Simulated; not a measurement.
Crystal: CoMo.

```
CELL_PARAMETERS angstrom
2.69493 0.00000 0.00000
-1.34746 2.33388 0.00000
0.00000 0.00000 4.18362
ATOMIC_POSITIONS crystal
Mo 0.33333 0.66667 0.00000
Co 0.66667 0.33333 0.50000
```

The cell comes from a database or a generator and needn't be the stable form of this composition.

Base run:

```yaml
Program: an electronic-structure code
Functional: PBE
Potentials_or_basis: all-electron LAPW, scalar-relativistic
Cutoff: 277 eV (chosen from the basis error)
Basis_error_allowed: 0.001 eV/atom
k_mesh: 11 × 11 × 7
Occupations: fermi-dirac, width 0.05 eV
Spin: collinear spin, ferromagnetic start
Starting_moments: "[1.0, 2.0] μB"
```

Its results: pressure 2.0 GPa; net moment 0.55 μB per cell; site moments Mo -0.05; Co +0.63 μB.

Q: The run is repeated on the same cell with these changes: functional from PBE to PBEsol. What comes out?

A: Pressure -6.9 GPa; net moment 0.52 μB per cell; site moments Mo -0.05; Co +0.59 μB.

PBEsol binds more tightly than PBE, so the same cell stands under less pressure.

Wall-clock times with 2 atoms in the input: PBEsol band structure, 26 s; PBE band structure, 30 s. They ran on 2 threads of Intel Xeon 6975P-C (Granite Rapids). The times give a sense of scale, and aren't a controlled comparison. The hosts were shared, and the program was a development build.
